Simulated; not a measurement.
**LuH2: stress in a strained cell**

Aim: deform LuH2 (zz strain of -2 %) and compute stress, forces and field gradients with LAPW, PAW and all-electron datasets made for the crystal.

Computed with an electronic-structure code (DFT LDA, scalar-relativistic, unless a step's input says otherwise).

**1. Starting point**

Symmetry: Fm-3m, No. 225, cubic system. Conventional cell: a = 5.033 Å, b = 5.033 Å, c = 5.033 Å, α = 90.00°, β = 90.00°, γ = 90.00°. Lu (site symmetry m-3m) is surrounded by 8 H at 2.18 Å. Around H (site symmetry -43m) lie 4 Lu at 2.18 Å.

Structure file:

```cif
data_structure
_symmetry_space_group_name_H-M 'P 1'
_symmetry_Int_Tables_number 1
_cell_length_a 3.5589
_cell_length_b 3.5589
_cell_length_c 3.5589
_cell_angle_alpha 60.000
_cell_angle_beta 60.000
_cell_angle_gamma 60.000
_cell_volume 31.87
loop_
_atom_site_label
_atom_site_type_symbol
_atom_site_fract_x
_atom_site_fract_y
_atom_site_fract_z
_atom_site_occupancy
Lu1 Lu 0.00000 0.00000 0.00000 1
H1 H 0.25000 0.25000 0.25000 1
H2 H 0.75000 0.75000 0.75000 1
```

Atoms are numbered in the order of the input: Lu1, H2, H3.

**2. The deformed structure**

Space group Fm-3m before, I4/mmm after.

**3. All-electron LAPW**

Contents of input.yaml:

```yaml
crystal:
  lattice:
    - [0.0, 2.5165, 2.46617]
    - [2.5165, 0.0, 2.46617]
    - [2.5165, 2.5165, 0.0]
  atoms:
    - { symbol: Lu, position: [0.0, 0.0, 0.0] }
    - { symbol: H, position: [0.25, 0.25, 0.25] }
    - { symbol: H, position: [0.75, 0.75, 0.75] }
kpoints:
  mp_grid: { grid: [8, 8, 8] }
  band_path:
    path:
      - [0.0, 0.0, 0.0]
      - [0.0, 0.5, 0.5]
      - [0.25, 0.75, 0.5]
      - [0.0, 0.5, 0.0]
      - [0.0, 0.0, 0.0]
      - [0.5, 0.5, 0.0]
      - [0.3801541025, 0.6198458975, 0.0]
      - [-0.3801541025, 0.3801541025, 0.0]
      - [0.0, 0.0, 0.0]
    npoints: 5
scf:
  occupations: { method: fermi_dirac, width: 0.02 }
hamiltonian:
  xc: lda
  pseudopotentials: { kind: all_electron, lapw: { basis_error: 0.001 } }
output:
  forces: true
  stress: true
  eigenvalues: true
```

On the command line:

```console
> dft run input.yaml --threads 1 --pin off --max-ram 4096MiB --backend cpu --events-out ev --progress --plain --runs-dir out
```

The program printed, cut to the lines that bear on the results:

```text
LAPW: plane waves up to 8.269 Å⁻¹, error target 1.0e-3 eV per atom; small_component_spin mean_spin; H in spheres of 0.699 Å, 1 of its electrons in bands, Dirac shells []; Lu in spheres of 1.466 Å, 41 of its electrons in bands, Dirac shells []
[...]
Pseudopotentials: kind: all_electron
Pseudopotential: Lu, LAPW, valence charge 41, Koelling and Harmon's equation, gaussian nucleus
Pseudopotential: H, LAPW, valence charge 1, Koelling and Harmon's equation, gaussian nucleus
Functional definition: SPW92
[...]
Crystal: 3 atoms, lattice volume = 31.235 Å³
Basis set: ecut = 260.50396746455414 eV, 299 PW (Γ), exchange–correlation at level 2
Bands: 26, of which v1, the nominal top of the filled ones, is band 22 counted from 1 (21 counted from 0)
Symmetry: 16 space group operations
Space group: I4/mmm (ITA 139), of the structure as read, at distance tolerance 3.1e-5 Å
k-points: 59 of 512
[...]
SCF iter   1: F=—  HF=-396038.050065 eV  |F-HF|=—  |Δ(HF+E_count)|=         —  Δρ=6.30e-2  dr2=1.26e0  ethr=2.93e-3  ⟨swp⟩=2.0  Hψ=9676  notcnv=0
[...]
SCF iter   8: F=-396037.286035 eV  HF=-396037.286035 eV  |F-HF|=9.31e-10  |Δ(HF+E_count)|=   5.55e-8  Δρ=6.60e-7  dr2=8.91e-11  ethr=2.99e-11  ⟨swp⟩=3.0  Hψ=4860  notcnv=0
[...]
NSCF: frozen V_eff on 41 k-points
SCF converged after 8 iterations
Free energy (F): -396037.286035 eV
[...]
E sigma→0 (E₀):  -396037.284955 eV
Entropy (-TS):   -0.002160 eV (-0.720 meV/atom)
Fermi energy:    14.487092 eV
[...]
--- Forces (eV/Å), atoms counted from 1 ---
  atom   1  Lu    -0.00000000     0.00000000     0.00000000
  atom   2  H      0.00000000     0.00000000     0.00000000
  atom   3  H      0.00000000     0.00000000     0.00000000
[...]
--- Stress (GPa, compression-positive) ---
       -5.299440       0.000000       0.000000
        0.000000      -5.299440       0.000000
        0.000000       0.000000      -4.749511
  P = ⅓ Tr σ = -5.1161 GPa (-51.161 kbar)
--- Band table (eV; the first three rows and the last of 59) ---
  k-point 0: bands = ["-337.5555", "-337.5505", "-337.5505", "-172.0405", "-172.0405", "-172.0389", "-172.0372", "-172.0334", "-41.6013", "-12.1324", "-12.1305", "-12.1305", "5.1250", "9.2264", "9.5387", "9.5387", "9.5392", "9.6108", "9.6108", "9.6132", "14.1624", "15.7464", "15.7464", [...]
[...]
```

Run time: 11 s. Hardware: 1 thread of Intel Xeon Platinum 8488C (Sapphire Rapids), shared host; peak memory 0.37 GiB.

In short: pressure -5.12 GPa; no gap.

**4. PAW with frozen cores**

Contents of input.yaml:

```yaml
crystal:
  lattice:
    - [0.0, 2.5165, 2.46617]
    - [2.5165, 0.0, 2.46617]
    - [2.5165, 2.5165, 0.0]
  atoms:
    - { symbol: Lu, position: [0.0, 0.0, 0.0] }
    - { symbol: H, position: [0.25, 0.25, 0.25] }
    - { symbol: H, position: [0.75, 0.75, 0.75] }
kpoints:
  mp_grid: { grid: [8, 8, 8] }
scf:
  occupations: { method: fermi_dirac, width: 0.02 }
hamiltonian:
  xc: lda
  pseudopotentials: { kind: paw }
output:
  forces: true
  stress: true
  eigenvalues: true
  efg: { contact_densities: true }
```

On the command line:

```console
> dft run input.yaml --threads 1 --pin off --max-ram 4096MiB --backend cpu --events-out ev --progress --plain --runs-dir out
```

The program printed, cut to the lines that bear on the results:

```text
Lu: output.efg is read without spin–orbit coupling, which moves field gradients at and beside such atoms by some per cent and up to a factor of two; PAW files take it under magnetization.noncollinear and magnetization.spin_orbit
[...]
Pseudopotentials: kind: paw
Pseudopotential: Lu, paw, valence charge 25, recommended cutoff 420 eV (normal)
Pseudopotential: H, paw, valence charge 1, recommended cutoff 420 eV (normal)
Functional definition: SPW92
[...]
Crystal: 3 atoms, lattice volume = 31.235 Å³
Basis set: ecut = 420 eV, 609 PW (Γ)
Bands: 18, of which v1, the nominal top of the filled ones, is band 14 counted from 1 (13 counted from 0)
Symmetry: 16 space group operations
Space group: I4/mmm (ITA 139), of the structure as read, at distance tolerance 3.1e-5 Å
k-points: 59 of 512
[...]
--- Stress (GPa, compression-positive) ---
       -5.278904       0.000000       0.000000
        0.000000      -5.278904       0.000000
        0.000000      -0.000000      -4.729090
  P = ⅓ Tr σ = -5.0956 GPa (-50.956 kbar)
--- PAW observables at the nuclei: V_zz in 10²¹ V/m², potentials from the cell's mean, atoms counted from 1 ---
  atom   1  Lu V_zz =    +0.325358   η = 0.0000   by run symmetry: allowed
            electrostatic potential = -13869.249959 V   contact ρ = 6938568.382018 e/Å³
  atom   2  H  V_zz =    -0.017707   η = 0.0000   by run symmetry: allowed
            electrostatic potential = -47.997581 V   contact ρ = 2.777996 e/Å³
  atom   3  H  V_zz =    -0.017707   η = 0.0000   by run symmetry: allowed
            electrostatic potential = -47.997581 V   contact ρ = 2.777996 e/Å³
--- Band table (eV; the first three rows and the last of 59) ---
  k-point 0: bands = ["-42.7926", "-13.3220", "-13.3200", "-13.3200", "3.9355", "8.0419", "8.3538", "8.3538", "8.3543", "8.4257", "8.4257", "8.4281", "12.9743", "14.5572", "14.5572", "14.6948", "17.3244", "17.5795"]
[...]
```

It took 2.9 s on 1 thread of Intel Xeon Platinum 8488C (Sapphire Rapids), shared host; peak memory 0.42 GiB.

In short: pressure -5.10 GPa; no gap; Vzz Lu1 0.33 (η = 0.00), H2 -0.02 (η = 0.00) (10²¹ V/m²).

**5. All-electron PAW on datasets made for the crystal**

input.yaml: that of step 4 with these lines changed.

```diff
@@ -15,3 +15,3 @@
   xc: lda
-  pseudopotentials: { kind: paw }
+  pseudopotentials: { kind: all_electron, datasets: crystal }
 output:
```

On the command line:

```console
> dft run input.yaml --threads 1 --pin off --max-ram 4096MiB --backend cpu --events-out ev --progress --plain --runs-dir out
```

The program printed, cut to the lines that bear on the results:

```text
[...]
band count auto-derived: 20 (N_el = 27.0; filled up to band 14; 18 by the electrons, moments and atoms)
Lu: output.efg is read without spin–orbit coupling, which moves field gradients at and beside such atoms by some per cent and up to a factor of two; PAW files take it under magnetization.noncollinear and magnetization.spin_orbit
[...]
Pseudopotentials: kind: all_electron
Pseudopotential: Lu, paw, valence charge 25, recommended cutoff 360 eV (normal), Koelling and Harmon's equation, gaussian nucleus
Pseudopotential: H, paw, valence charge 1, recommended cutoff 360 eV (normal), Koelling and Harmon's equation, gaussian nucleus
Functional definition: SPW92
[...]
Crystal: 3 atoms, lattice volume = 31.235 Å³
Basis set: ecut = 360 eV, 515 PW (Γ)
Bands: 20, of which v1, the nominal top of the filled ones, is band 14 counted from 1 (13 counted from 0)
Symmetry: 16 space group operations
[...]
--- Stress (GPa, compression-positive) ---
       -5.300020       0.000000       0.000000
        0.000000      -5.300020      -0.000000
        0.000000       0.000000      -4.749793
  P = ⅓ Tr σ = -5.1166 GPa (-51.166 kbar)
--- PAW observables at the nuclei: V_zz in 10²¹ V/m², potentials from the cell's mean, atoms counted from 1 ---
  atom   1  Lu V_zz =    +0.342351   η = 0.0000   by run symmetry: allowed
            electrostatic potential = -13863.422525 V   contact ρ = 6935318.387740 e/Å³
  atom   2  H  V_zz =    -0.013152   η = 0.0000   by run symmetry: allowed
            electrostatic potential = -48.007300 V   contact ρ = 2.781980 e/Å³
  atom   3  H  V_zz =    -0.013152   η = 0.0000   by run symmetry: allowed
            electrostatic potential = -48.007300 V   contact ρ = 2.781980 e/Å³
--- Band table (eV; the first three rows and the last of 59) ---
  k-point 0: bands = ["-41.6011", "-12.1320", "-12.1304", "-12.1304", "5.1250", "9.2266", "9.5389", "9.5389", "9.5397", "9.6111", "9.6111", "9.6134", "14.1624", "15.7464", "15.7464", "15.8840", "18.5143", "18.7695"]
[...]
```

It took 7.6 s on 1 thread of Intel Xeon Platinum 8488C (Sapphire Rapids), shared host; peak memory 0.56 GiB.

Read from it: pressure -5.12 GPa; no gap; Vzz Lu1 0.34 (η = 0.00), H2 -0.01 (η = 0.00) (10²¹ V/m²).

**6. Stress and forces compared**

Stress (GPa, compression positive):

| method | xx | yy | zz | yz | xz | xy |
| --- | --- | --- | --- | --- | --- | --- |
| LAPW | -5.30 | -5.30 | -4.75 | 0.00 | 0.00 | 0.00 |
| PAW | -5.28 | -5.28 | -4.73 | 0.00 | 0.00 | 0.00 |
| crystal datasets | -5.30 | -5.30 | -4.75 | 0.00 | 0.00 | 0.00 |

| method | pressure (GPa) | Vzz Lu1 (10²¹ V/m²) | Vzz H2 (10²¹ V/m²) | SCF cycles, by the record's count |
| --- | --- | --- | --- | --- |
| LAPW | -5.12 | – | – | 8 |
| PAW | -5.10 | 0.33 | -0.02 | 8 |
| crystal datasets | -5.12 | 0.34 | -0.01 | 7 |

**7. Outcome**

| quantity | value |
| --- | --- |
| pressure | LAPW -5.12, PAW -5.10, crystal datasets -5.12 GPa |
| largest shear or deviatoric stress (LAPW) | 0.37 GPa |

**Reading.** The largest part of the stress beyond the pressure is 0.37 GPa in size, in the zz component; the atoms are carried along and not relaxed. No run of the undeformed cell stands beside it, so pressure and stress hold what the given cell had before the change, as far as its symmetry allows. PAW: stress within 0.03 GPa of LAPW. Crystal datasets: stress within 0.01 GPa of LAPW. Spin-orbit coupling is left out, though the cell holds Lu; in elements this heavy it can shift bands and gaps by tenths of an eV.
